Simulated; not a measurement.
# CaBr (P-6m2): relaxation of cell and ions from a Python script

Wanted for CaBr (P-6m2): a relaxation of cell and ions.

All numbers are computed with an electronic-structure code, driven from Python. Level of theory: DFT PBE, plane waves, PAW.

## 1. The structure

The structure is hexagonal, space group P-6m2 (No. 187). The conventional cell has a = 3.917 Å, b = 3.917 Å, c = 4.341 Å, α = 90.00°, β = 90.00°, γ = 120.00°. Around Ca (site symmetry -6m2) lie 6 Br at 3.13 Å. Br (site symmetry -6m2) is surrounded by 6 Ca at 3.13 Å.

The script holds or builds the structure itself.

## 2. Script

File vcrelax_cabr.py:

```python
import warnings

import dft as az
import matplotlib.pyplot as plt
import numpy as np

SMEARING = "cold"
KMESH = (6, 6, 5)
FORCE_TOL = 0.02

def edges_and_angles(cell):
    cell = np.asarray(cell)
    a, b, c = np.linalg.norm(cell, axis=1)
    cosines = cell[1] @ cell[2] / (b * c), cell[0] @ cell[2] / (a * c), cell[0] @ cell[1] / (a * b)
    return (a, b, c, *np.degrees(np.arccos(cosines)))

warnings.simplefilter("ignore", az.DeckWarning)

lattice = az.Lattice.of(
    (3.917022, 0.0, 0.0),
    (-1.958511, 3.392241, 0.0),
    (0.0, 0.0, 4.341034),
)
sites = [
    ("Ca", (0.0, 0.0, 0.0)),
    ("Br", (1 / 3, 2 / 3, 0.5)),
]
crystal = az.Crystal(lattice=lattice)
for symbol, position in sites:
    crystal = crystal.atom(symbol, position)

setup = (
    crystal.calculation()
    .basis(18 * az.Ha)
    .occupations(SMEARING)
    .kpoints(*KMESH)
    .functional(az.Functional.PBE)
    .relax(force_tolerance=FORCE_TOL, max_steps=40, pressure=2)
)
steps = []


def follow(event):
    if event["event"] != "relax_step":
        return
    row = event["data"]
    steps.append(row)
    print(f"step {row['step']:3d}  E = {row['lagrangian_ev']:.5f} eV  largest force component = {row['allowed_force_max_ev_ang']:.4f} eV/A  P = {row['pressure_gpa']:.3f} GPa")


res = setup.session().plan(threads=1).execute(on_event=follow)
report = res.report

first, last = steps[0], steps[-1]
symbols = [site.symbol for site in res.lattice.sites]
print(f"energy gained {first['lagrangian_ev'] - last['lagrangian_ev']:.4f} eV in {len(steps) - 1} steps")
for label, vectors in (("before", first["cell_ang"]), ("after", res.lattice.cell_ang)):
    print(label, "a b c (A) {:.4f} {:.4f} {:.4f}  angles {:.2f} {:.2f} {:.2f}".format(*edges_and_angles(vectors)), f" V = {abs(np.linalg.det(vectors)):.3f} A^3")
print("final stress xx yy zz (GPa, compression positive):", np.round(np.diag(report["stress_gpa"]), 3) + 0.0)

change = np.array(last["positions_ang"]) @ np.linalg.inv(last["cell_ang"]) - np.array(first["positions_ang"]) @ np.linalg.inv(first["cell_ang"])
moved = np.linalg.norm(change @ np.array(last["cell_ang"]), axis=1)
print("displacement within the cell, strain taken out (A):", " ".join(f"{s}:{d:.3f}" for s, d in zip(symbols, moved)))

fig, (top, bottom) = plt.subplots(2, 1, sharex=True, figsize=(4.5, 4))
top.plot([s["lagrangian_ev"] - last["lagrangian_ev"] for s in steps], "o-")
top.set_ylabel("E - E(final) (eV)")
bottom.semilogy([max(s["allowed_force_max_ev_ang"], 1e-6) for s in steps], "s-")
bottom.set(xlabel="step", ylabel="largest force (eV/A)")
fig.tight_layout()
fig.savefig("relax.png", dpi=100)

print("atom   start x y z (A)              end x y z (A)")
for symbol, a, b in zip(symbols, first["positions_ang"], last["positions_ang"]):
    print(f"{symbol:3s}", " ".join(f"{v:8.4f}" for v in a), "  ", " ".join(f"{v:8.4f}" for v in b))

energy = report["free_energy_ev"]
print("CaBr: {:.6f} eV = {:.6f} Ry = {:.6f} Ha".format(energy, energy / 13.605693, energy / 27.211386))
print("Fermi level {:.4f} eV, {} k-points, {} symmetry operations".format(report["fermi_energy_ev"], report["n_kpoints"], report["n_symmetry_ops"]))
```

## 3. The run

Started as:

```
$ python vcrelax_cabr.py
```

The program printed:

```text
step   1  E = -4602.51278 eV  largest force component = 0.0000 eV/A  P = 0.311 GPa
step   2  E = -4602.49946 eV  largest force component = 0.0000 eV/A  P = 1.481 GPa
step   3  E = -4602.48790 eV  largest force component = 0.0000 eV/A  P = 2.038 GPa
step   4  E = -4602.48867 eV  largest force component = 0.0000 eV/A  P = 2.001 GPa
step   5  E = -4602.48856 eV  largest force component = 0.0000 eV/A  P = 1.998 GPa
energy gained -0.0242 eV in 4 steps
before a b c (A) 3.9170 3.9170 4.3410  angles 90.00 90.00 120.00  V = 57.681 A^3
after a b c (A) 3.8193 3.8193 4.2777  angles 90.00 90.00 120.00  V = 54.039 A^3
final stress xx yy zz (GPa, compression positive): [2.004 2.004 1.988]
displacement within the cell, strain taken out (A): Ca:0.000 Br:0.000
atom   start x y z (A)              end x y z (A)
Ca    0.0000   0.0000   0.0000      0.0000  -0.0000  -0.0000
Br    0.0000   2.2615   2.1705     -0.0000   2.2051   2.1388
CaBr: -4602.488562 eV = -338.276673 Ry = -169.138336 Ha
Fermi level 8.5868 eV, 21 k-points, 12 symmetry operations
```

It took 8.2 s on 1 thread of Arm Neoverse V2, shared host; peak memory 0.42 GiB.

Lines on the test bed's own set-up are left out of the output.

## 4. The run's own record

The report of the run holds:

```csv
item,value
SCF cycles in all,26
k-points solved,21
plane waves,1299
bands,13
valence electrons,17
free energy (eV),-4602.48856
Fermi level (eV),8.587
pressure (GPa; positive when compressed),2.00
```

## 5. Path of the relaxation

Step by step:

```
step  energy from step 1 (eV/cell)  largest force component (eV/Å)  pressure (GPa)  volume (Å³)
   1                        0.0000                          0.0000            0.31        57.68
   2                        0.0133                          0.0000            1.48        55.05
   3                        0.0249                          0.0000            2.04        53.98
   4                        0.0241                          0.0000            2.00        54.04
   5                        0.0242                          0.0000            2.00        54.04
```

Step 1 is the start. Step 5 repeats the geometry before it on a plane-wave basis chosen anew for that cell, so its energy need not be comparable with the rows above.

«Before» is this run's own start.

|  | before | after | change |
| --- | --- | --- | --- |
| a (Å) | 3.917 | 3.819 | -2.5 % |
| b (Å) | 3.917 | 3.819 | -2.5 % |
| c (Å) | 4.341 | 4.278 | -1.5 % |
| volume (Å³/atom) | 28.84 | 27.02 | -6.3 % |
| shortest distance (Å) | 3.135 | 3.072 | -2.0 % |
| space group (0.01 Å) | P-6m2 | P-6m2 | same |

Forces and stress were held to the start's 12 operations: a distortion of lower symmetry was not tested.

Under a set pressure the enthalpy E + pV is minimised, so E itself may rise.

## 6. The command-line twin

The engine's input of that run, saved to a file, gives the whole log.

File input.yaml:

```yaml
crystal:
  lattice:
    - [3.917022, 0.0, 0.0]
    - [-1.958511, 3.392241, 0.0]
    - [0.0, 0.0, 4.341034]
  atoms:
    - { symbol: Ca, position: [0.0, 0.0, 0.0] }
    - { symbol: Br, position: [0.3333333333333, 0.6666666666667, 0.5] }
basis:
  ecutwfc: 489.8049524278
kpoints:
  mp_grid: { grid: [6, 6, 5] }
hamiltonian:
  xc: pbe
scf:
  occupations: { method: cold }
relax:
  f_tol: 0.02
  max_steps: 40
  cell: { p_target: 2.0 }
```

Started as:

```
$ dft run input.yaml --threads 1 --pin off --max-ram 3072MiB --backend cpu --events-out ev --progress --plain --runs-dir out
```

The program printed, shortened:

```text
Warning: RAYON_NUM_THREADS=1 ignored (pool sized by the plan → 1); use --threads N
[...]
Pseudopotentials: kind: paw
Pseudopotential: Ca, paw, valence charge 10, recommended cutoff 420 eV (normal), Ca.paw
Pseudopotential: Br, paw, valence charge 7, recommended cutoff 420 eV (normal), Br.paw
Functional definition: PBE
[...]
Crystal: 2 atoms, lattice volume = 57.681 Å³
Basis set: ecut = 489.8049524278 eV, 1413 PW (Γ), exchange–correlation on 60×60×64 points (8 copies of the dense FFT grid, shifted against one another)
Bands: 13, of which v1, the nominal top of the filled ones, is band 9 counted from 1 (8 counted from 0)
Symmetry: 12 space group operations
Space group: P-6m2 (ITA 187), of the structure as read, at distance tolerance 3.9e-5 Å
k-points: 21 of 180 (time reversal used)
[...]
Fermi energy:    8.586769 eV
[...]
--- Forces (eV/Å), atoms counted from 1 ---
  atom   1  Ca     0.00000000    -0.00000000     0.00000000
  atom   2  Br     0.00000000    -0.00000000     0.00000000
[...]
--- Stress (GPa, compression-positive) ---
        2.003861       0.000000      -0.000000
       -0.000000       2.003861      -0.000000
       -0.000000      -0.000000       1.987621
  P = ⅓ Tr σ = 1.9984 GPa (19.984 kbar)
--- Relaxed structure (4 steps of the walk, 4 accepted, 1 SCFs on fresh bases) ---
  F+E_penalty+E_count = -4602.48856188 eV   max|allowed force component| = 2.082e-17 eV/Å   (the final SCF, on the basis selected at the relaxed cell)
  cell:  # Å, volume = 54.0388 Å³
    - [3.8193018214798484, -5.424573736103767e-18, 2.8661365517995857e-18]
    - [-1.9096509107399242, 3.3076124021217277, -1.4330682758997212e-18]
    - [3.176391506505138e-18, 9.160183496801956e-32, 4.277670175111148]
  atoms:
    - { symbol: Ca, position: [1.6080444374169296e-32, -3.63357215626759e-33, 5.349763500140615e-33] }
    - { symbol: Br, position: [0.3333333333333, 0.6666666666667, 0.49999999999999994] }
```

Run time: 7.5 s. Hardware: 1 thread of Arm Neoverse V2, shared host; peak memory 0.3 GiB.

Script and command line differ by 0.000 meV in the energy.

## 7. What came out

```
                    quantity                                                                       value
                 free energy                                          -4602.4886 eV (-2301.2443 eV/atom)
     moves of the relaxation                                                                           3
last largest force component                                                                 0.0000 eV/Å
   relaxed conventional cell  a = 3.819 Å, b = 3.819 Å, c = 4.278 Å, α = 90.00°, β = 90.00°, γ = 120.00°
      space group at the end                                                                       P-6m2
```

Over 3 moves the cell shrank by 6.3 % in volume under the 2 GPa asked, and the space group stayed P-6m2. Caveats:
- The cell holds an odd number of electrons and is run without spin, so a magnetic state may lie lower.
- Forces vanish by symmetry, so the ions can't move, and the end may be a saddle.
- Part of the cell is held or a pressure is applied, so the end point needn't be the zero-pressure lattice.
- At a fixed pressure a relaxation lowers the enthalpy F + PV, while F alone can rise.
- For a metal this k-point mesh is coarse: on a finer one energies can move by several to tens of meV an atom and pressures by half a GPa or more, differences at one mesh by less.
- An absolute Fermi energy rests on an arbitrary zero of the periodic potential and has no direct meaning.
- Energies along a relaxation are free energies. Rows at an unchanged volume are solved on a plane-wave basis chosen afresh for that cell, so the energy jumps there and such rows are no steps of the walk.
- Symmetry holds the cell in this phase, whether or not it is the stable one at this pressure.
- This cell is a computed structure, which may not be the phase found in nature.
